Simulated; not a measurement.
**Bi: response to strain**

Bi is deformed so: zz strain of +3 %. What stress and forces result, by LAPW, PAW and all-electron datasets made for the crystal?

Computed with an electronic-structure code (DFT PBEsol, scalar-relativistic, unless a step's input says otherwise).

## 1. Starting point

It takes space group C2/m (No. 12, monoclinic). The conventional cell has a = 6.673 Å, b = 6.111 Å, c = 3.300 Å, α = 90.00°, β = 110.41°, γ = 90.00°. Bi (site symmetry m) has 6 Bi at 3.15 to 3.31 Å as nearest neighbours.

Coordinates:

```xyz
2
Lattice="3.3363 -3.0554 0.0000 3.3363 3.0554 0.0000 -1.1510 0.0000 3.0929" Properties=species:S:1:pos:R:3 pbc="T T T"
Bi    1.5087    0.0000    0.4608
Bi    4.0129    0.0000    2.6321
```

Atoms are numbered in the order of the input: Bi1, Bi2.

## 2. After the deformation

Space group C2/m before, C2/m after.

## 3. LAPW, all electrons

Contents of input.yaml:

```yaml
crystal:
  lattice:
    - [3.33628, -3.0554, 0.0]
    - [3.33628, 3.0554, 0.0]
    - [-1.15098, 0.0, 3.1856973]
  atoms:
    - { symbol: Bi, position: [0.2518, 0.2518, 0.149] }
    - { symbol: Bi, position: [0.7482, 0.7482, 0.851] }
kpoints:
  mp_grid: { grid: [8, 8, 11] }
  band_path:
    path:
      - [0.0, 0.0, 0.0]
      - [-0.4870473667, 0.4870473667, 0.0]
      - [-0.5129526333, -0.4870473667, 0.0]
      - [-0.5, -0.5, 0.0]
      - [0.0, 0.0, 0.0]
      - [-0.5, -0.5, 0.5]
      - [-0.6716254105, -0.3283745895, 0.5]
      - [-0.3283745895, 0.3283745895, 0.5]
      - [0.0, 0.0, 0.5]
    npoints: 5
scf:
  occupations: { method: fermi_dirac, width: 0.05 }
hamiltonian:
  xc: pbesol
  pseudopotentials: { kind: all_electron, lapw: { basis_error: 0.00025 } }
output:
  forces: true
  stress: true
  eigenvalues: true
```

Launch:

```
$ dft run input.yaml --threads 1 --pin off --max-ram 3072MiB --backend cpu --events-out ev --progress --plain --runs-dir out
```

Output:

```text
LAPW: plane waves up to 7.758 Å⁻¹, error target 2.5e-4 eV per atom; small_component_spin mean_spin; Bi in spheres of 1.582 Å, 37 of its electrons in bands, Dirac shells []
Engine: dft
Pseudopotentials: kind: all_electron
Pseudopotential: Bi, LAPW, valence charge 37, Koelling and Harmon's equation, gaussian nucleus
Functional definition: PBEsol
  exchange = pbesol_x
  correlation = pbesol_c
Crystal: 2 atoms, lattice volume = 64.948 Å³
Basis set: ecut = 229.31596741090098 eV, 513 PW (Γ), exchange–correlation at level 2
Bands: 45, of which v1, the nominal top of the filled ones, is band 37 counted from 1 (36 counted from 0)
Symmetry: 4 space group operations
Space group: C2/m (ITA 12), of the structure as read, at distance tolerance 4.0e-5 Å
k-points: 201 of 704
Non-local potential: Bi, projectors of the file, none
Initial density: superposition of atomic densities (chi_scale 0.1, normalization cell)
Initial wavefunctions: plane waves of lowest kinetic energy (no species holds an atomic orbital)
Functional: x = pbesol(κ = 0.804, μ = 0.12345679012345678), c = pbesol(β = 0.046)
iter 1 solved again at ethr=3.28e-5 eV; its pass at ethr=1.00e-1 eV (dr2=2.43e-2 eV) is discarded
SCF iter   1: F=—  HF=-1171102.883355 eV  |F-HF|=—  |Δ(HF+E_count)|=         —  Δρ=7.06e-3  dr2=2.45e-2  ethr=3.28e-5  ⟨swp⟩=3.1  Hψ=57237  notcnv=0
preconditioner: auto → LDOS  [metal: Δε(μ)=0.026 eV  Ē_g=23.138 eV  σ=0.050 eV  W_gap=0.13  n_scr=20 (ndim 8)  ℏωp=25.2 eV  f_vac=0.088  D(μ)=0.97/eV (n_scr^D=4)  β→1.0]
iter 2 solved again at ethr=5.54e-7 eV; its pass at ethr=3.28e-5 eV (dr2=4.10e-4 eV) is discarded
SCF iter   2: F=—  HF=-1171102.877433 eV  |F-HF|=—  |Δ(HF+E_count)|=   5.92e-3  Δρ=1.03e-3  dr2=4.11e-4  ethr=5.54e-7  ⟨swp⟩=2.0  Hψ=44935  notcnv=0
SCF iter   3: F=—  HF=-1171102.873832 eV  |F-HF|=—  |Δ(HF+E_count)|=   3.60e-3  Δρ=4.48e-4  dr2=8.63e-5  ethr=5.54e-7  ⟨swp⟩=3.0  Hψ=28749  notcnv=0
SCF iter   4: F=—  HF=-1171102.872232 eV  |F-HF|=—  |Δ(HF+E_count)|=   1.60e-3  Δρ=1.62e-4  dr2=1.29e-5  ethr=1.17e-7  ⟨swp⟩=2.0  Hψ=26374  notcnv=0
SCF iter   5: F=—  HF=-1171102.872105 eV  |F-HF|=—  |Δ(HF+E_count)|=   1.27e-4  Δρ=4.67e-5  dr2=9.43e-7  ethr=1.74e-8  ⟨swp⟩=2.7  Hψ=26576  notcnv=0
SCF iter   6: F=—  HF=-1171102.872100 eV  |F-HF|=—  |Δ(HF+E_count)|=   4.64e-6  Δρ=6.86e-6  dr2=2.74e-8  ethr=1.27e-9  ⟨swp⟩=3.0  Hψ=26774  notcnv=0
SCF iter   7: F=-1171102.872100 eV  HF=-1171102.872100 eV  |F-HF|=6.05e-9  |Δ(HF+E_count)|=   5.47e-8  Δρ=1.77e-6  dr2=2.42e-9  ethr=3.70e-11  ⟨swp⟩=2.6  Hψ=26526  notcnv=0
SCF 1 converged in 7 iterations: F = -1171102.872100 eV  dr2 = 2.42e-9
NSCF: frozen V_eff on 41 k-points
SCF converged after 7 iterations
Free energy (F): -1171102.872100 eV
Harris-Foulkes:  -1171102.872100 eV  (|F-HF|=6.05e-9)
Internal energy: -1171102.863865 eV  (E = F + TS)
E sigma→0 (E₀):  -1171102.867983 eV
Entropy (-TS):   -0.008235 eV (-4.118 meV/atom)
Fermi energy:    14.722903 eV
--- Per-component energies (eV) ---
  E_band       = -5281.963945
  E_kinetic    = 1355576.026488
  E_xc         = -21299.441662
  E_electrostatic = -2505379.448691  (all electrons and nuclei)
  E_smearing   = -0.008235  (= −TS)
  E_closure    = 0.000000  (closes the sum)
  E_atoms      = -1171094.363200  (free atoms, spherical and without spin; not in F)
  Σ components = -1171102.872100   (vs F -1171102.872100, Δ=0.00e0)
  Basis errors (estimates in eV, not in F): energy 8.8e-5 per atom: plane waves 7.7e-5 (4.2e-5 summed), levels above the bands 6.8e-86, relativity 4.4e-9, radial functions 1.1e-5, core shells 1.3e-8; eigenvalues (radial functions only) 8.8e-7; not estimated: angular momenta, meshes, grids; target (lapw.basis_error) 2.5e-4; muffin-tin radii Bi 1.582 Å
--- Forces (eV/Å), atoms counted from 1 ---
  atom   1  Bi    -0.06730872     0.00000000    -0.06163509
  atom   2  Bi     0.06730872    -0.00000000     0.06163509
  max |Σ_I F_I| component: 0.00e0 eV/Å
--- Stress (GPa, compression-positive) ---
        0.713267       0.000000       0.304213
        0.000000      -0.803735      -0.000000
        0.304213      -0.000000      -1.376866
  P = ⅓ Tr σ = -0.4891 GPa (-4.891 kbar)
--- Band table (eV; the first three rows and the last of 201) ---
  k-point 0: bands = ["-138.4104", "-138.4103", "-133.5677", "-133.5677", "-133.5677", "-133.5676", "-133.5625", "-133.5625", "-133.5622", "-133.5622", "-133.5589", "-133.5589", "-133.5582", "-133.5582", "-133.5572", "-133.5572", "-76.6201", "-76.6178", "-76.6174", "-76.6170", "-76.6013", "-76.5986", "-8.2091", "-8.1274", "-8.0954", "-8.0860", "-7.9984", "-7.9605", "-7.9439", "-7.9418", "-7.8944", "-7.7931", "1.3831", "5.8776", "11.6615", "11.8877", "17.5294", "18.2816", "18.3264", "18.8233", "18.8266", "21.9317", "22.9143", "23.2671", "24.2605"]
  k-point 1: bands = ["-138.4104", "-138.4103", "-133.5677", "-133.5677", "-133.5677", "-133.5676", "-133.5625", "-133.5625", "-133.5622", "-133.5622", "-133.5589", "-133.5589", "-133.5582", "-133.5582", "-133.5572", "-133.5572", "-76.6201", "-76.6179", "-76.6175", "-76.6170", "-76.6013", "-76.5986", "-8.2047", "-8.1145", "-8.0923", "-8.0686", "-8.0022", "-7.9664", "-7.9503", "-7.9457", "-7.8960", "-7.7963", "1.4954", "5.8988", "11.7400", "12.0586", "16.7098", "17.6736", "18.1211", "18.4389", "18.7927", "22.4681", "23.3833", "23.5064", "24.0177"]
  k-point 2: bands = ["-138.4104", "-138.4103", "-133.5677", "-133.5677", "-133.5677", "-133.5676", "-133.5625", "-133.5625", "-133.5622", "-133.5622", "-133.5589", "-133.5589", "-133.5582", "-133.5582", "-133.5572", "-133.5572", "-76.6201", "-76.6181", "-76.6178", "-76.6170", "-76.6012", "-76.5987", "-8.1926", "-8.0837", "-8.0799", "-8.0232", "-8.0122", "-7.9832", "-7.9677", "-7.9533", "-7.9007", "-7.8055", "1.8268", "5.9529", "11.9683", "12.5326", "14.6636", "16.6267", "18.0392", "18.0748", "18.5874", "22.4314", "22.9180", "23.6729", "24.3915"]
  k-point 200: bands = ["-138.4104", "-138.4103", "-133.5677", "-133.5677", "-133.5677", "-133.5676", "-133.5625", "-133.5625", "-133.5622", "-133.5622", "-133.5589", "-133.5589", "-133.5583", "-133.5582", "-133.5572", "-133.5572", "-76.6201", "-76.6192", "-76.6188", "-76.6168", "-76.6010", "-76.5989", "-8.1048", "-8.0533", "-8.0431", "-8.0360", "-8.0221", "-7.9946", "-7.9537", "-7.9458", "-7.8726", "-7.8531", "4.4518", "5.3286", "10.8649", "12.0511", "12.0515", "13.7097", "15.7068", "16.4059", "21.6719", "24.0784", "24.1449", "24.5728", "26.2847"]
```

Run time: 1.8 min. Hardware: 1 thread of Arm Neoverse V1, shared host; peak memory 0.87 GiB.

In short: pressure -0.49 GPa; no gap; largest force 0.091 eV/Å.

(Continued in part 2 of 2.)
